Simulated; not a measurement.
# SrVO3 (Pm-3m): scan of the Hubbard U

Aim: a scan of the Hubbard U, for SrVO3 (Pm-3m), run from a script.

Program: an electronic-structure code through its Python package. Level of theory: DFT PBE+U, plane waves, PAW. These are calculated values, not measurements.

### 1 The system

It takes space group Pm-3m (No. 221, cubic). Conventional cell: a = 3.841 Å, b = 3.841 Å, c = 3.841 Å, α = 90.00°, β = 90.00°, γ = 90.00°. Around Sr (site symmetry m-3m) lie 12 O at 2.72 Å. Around V (site symmetry m-3m) lie 6 O at 1.92 Å. Around O (site symmetry 4/mmm) lie 2 V at 1.92 Å and 4 Sr at 2.72 Å.

No structure file is read: the coordinates are typed or built in the script.

### 2 The code

run_plus_u.py reads:

```python
"""DFT+U scan for SrVO3."""

import logging
import sys
import warnings

import dft as az
import numpy as np
from pymatgen.core import Lattice, Structure
from pymatgen.io.ase import AseAtomsAdaptor

logging.basicConfig(stream=sys.stdout, format="%(name)s: %(message)s")
log = logging.getLogger("dft_job")
log.setLevel(logging.INFO)


def count_gap(report):
    # lowest empty less highest filled band, counting bands; zero where they overlap
    return max(report.get("gap_by_band_count_ev") or 0.0, 0.0)


def main() -> None:
    warnings.simplefilter("ignore", az.DeckWarning)

    pmg_structure = Structure(
        Lattice([(3.8409, 0.0, 0.0), (0.0, 3.8409, 0.0), (0.0, 0.0, 3.8409)]),
        ["Sr", "V", "O", "O", "O"],
        [
            (0.5, 0.5, 0.5),
            (0.0, 0.0, 0.0),
            (0.5, 0.0, 0.0),
            (0.0, 0.5, 0.0),
            (0.0, 0.0, 0.5),
        ],
    )
    structure = az.Crystal.from_ase(AseAtomsAdaptor.get_atoms(pmg_structure)).moments(V=1.5)

    setup = (
        structure.calculation()
        .kpoints(mesh=(7, 7, 7))
        .occupations("fermi_dirac")
        .spin("collinear")
        .scf(tolerance=1e-10)
        .band_table()
    )
    rows = []
    for u in [0.0, 2.0, 4.0, 6.0]:
        r = setup.hubbard("V", "d", u_eff=u).run(threads=1).report
        shell = r["hubbard"]["n_scf"]
        rows.append((u, count_gap(r), sum(shell) / len(shell), max(abs(m) for m in r["site_moments_mub"]), r["n_iterations"]))
    lines = [",".join(["U_eff eV", "gap by band count eV", "V d occupation (projector)", "largest moment muB", "iterations"])] + [",".join(f"{v:.4f}" if isinstance(v, float) else str(v) for v in row) for row in rows]
    print("\n".join(lines))
    with open("plus_u.csv", "w") as handle:
        handle.write("\n".join(lines) + "\n")
    log.info("eigenvalues of the first occupation matrix at the last U, by spin:")
    for channel in r["hubbard"]["n_eig"][0]:
        print("  ", " ".join(f"{n:.3f}" for n in channel))


if __name__ == "__main__":
    main()
```

### 3 The calls as engine input

The engine receives this input (first run):

```yaml
crystal:
  lattice:
    - [3.8409, 0.0, 0.0]
    - [0.0, 3.8409, 0.0]
    - [0.0, 0.0, 3.8409]
  atoms:
    - { symbol: Sr, position: [0.5, 0.5, 0.5] }
    - { symbol: V, position: [0.0, 0.0, 0.0] }
    - { symbol: O, position: [0.5, 0.0, 0.0] }
    - { symbol: O, position: [0.0, 0.5, 0.0] }
    - { symbol: O, position: [0.0, 0.0, 0.5] }
kpoints:
  mp_grid:
    grid: [7, 7, 7]
hamiltonian:
  hubbard:
    - { species: V, l: d, u_eff: 0.0 }
magnetization:
  spin_polarized: true
  per_species:
    V: 1.5
scf:
  convergence:
    dr2_threshold: 1.0e-10
  occupations:
    method: fermi_dirac
output:
  eigenvalues: true
```

### 4 Running it

Run with:

```sh
> python run_plus_u.py
```

The log of the run:

```text
RunWarning: the starting moments were not kept: the SCF closed with an absolute magnetisation of 3.5e-7 μB, where they sum to 1.5 μB in size (1 site). That is at most 0.1 of that sum. Measured as dr2_m measures the in/out step, that magnetisation stands [...]
RunWarning: this result is not held to the crystal's symmetry: a search behind the close, the SCF from the whole filling of its shells under DFT+U, one down a way that the close's least curvature shows or from a spin flipped beside it, or a hybrid's further [...]
U_eff eV,gap by band count eV,V d occupation (projector),largest moment muB,iterations
0.0000,0.0000,3.4302,0.0000,14
2.0000,0.0000,3.3344,0.8572,15
4.0000,0.0000,3.2022,0.8390,5
6.0000,0.6209,3.1084,0.8423,5
dft_job: eigenvalues of the first occupation matrix at the last U, by spin:
   0.215 0.215 0.332 0.332 0.989
   0.118 0.158 0.158 0.295 0.295
```

(Warnings from the package without file and line, shortened.)

It took 12 min on 1 thread of Arm Neoverse V2, shared host; peak memory 1.2 GiB.

### 5 Inputs of later runs

The engine's inputs for the other runs:

Run 2, against run 1:

```diff
@@ -17 +17 @@
-    - { species: V, l: d, u_eff: 0.0 }
+    - { species: V, l: d, u_eff: 2.0 }
```

Run 3, against run 1:

```diff
@@ -17 +17 @@
-    - { species: V, l: d, u_eff: 0.0 }
+    - { species: V, l: d, u_eff: 4.0 }
```

Run 4, against run 1:

```diff
@@ -17 +17 @@
-    - { species: V, l: d, u_eff: 0.0 }
+    - { species: V, l: d, u_eff: 6.0 }
```

### 6 Run by run

From the records of these 4 runs:

| run | U (eV) | energy (eV/atom) | moment (μB/cell) | SCF cycles | CPU time (s) |
| --- | --- | --- | --- | --- | --- |
| 1 | 0.0 | -1633.0571 | 0.00 | 14 | 7.1 |
| 2 | 2.0 | -1632.6286 | 1.00 | 35 | 150 |
| 3 | 4.0 | -1632.2599 | 1.00 | 52 | 290 |
| 4 | 6.0 | -1631.9361 | 1.00 | 52 | 260 |

Energies are free energies F = E - TS of the smeared occupations. Totals hang on method, basis and potentials, so only like runs compare.

### 7 What came out

| quantity | value |
| --- | --- |
| runs compared | 4 |

What this shows: From U = 0 to 6 eV the largest site moment goes from 0.00 to 0.84 μB. Caveats:
- The SCF didn't keep the moments it started from (some shrank, vanished or turned); what is printed is the state reached.
- With one magnetic atom the cell can hold only ferromagnetic order.
- No functional is typed, so the default, PBE, holds.
- Shell occupations and the effect of U depend on the projectors; a run with no .spin step is spin-unpolarised, and each U may end in a state that isn't the lowest.
- The script silences the warnings on its input, which a real study should read. The starting moments were not kept in at least one run, so it stands on a weaker or other magnetic state than the one typed.
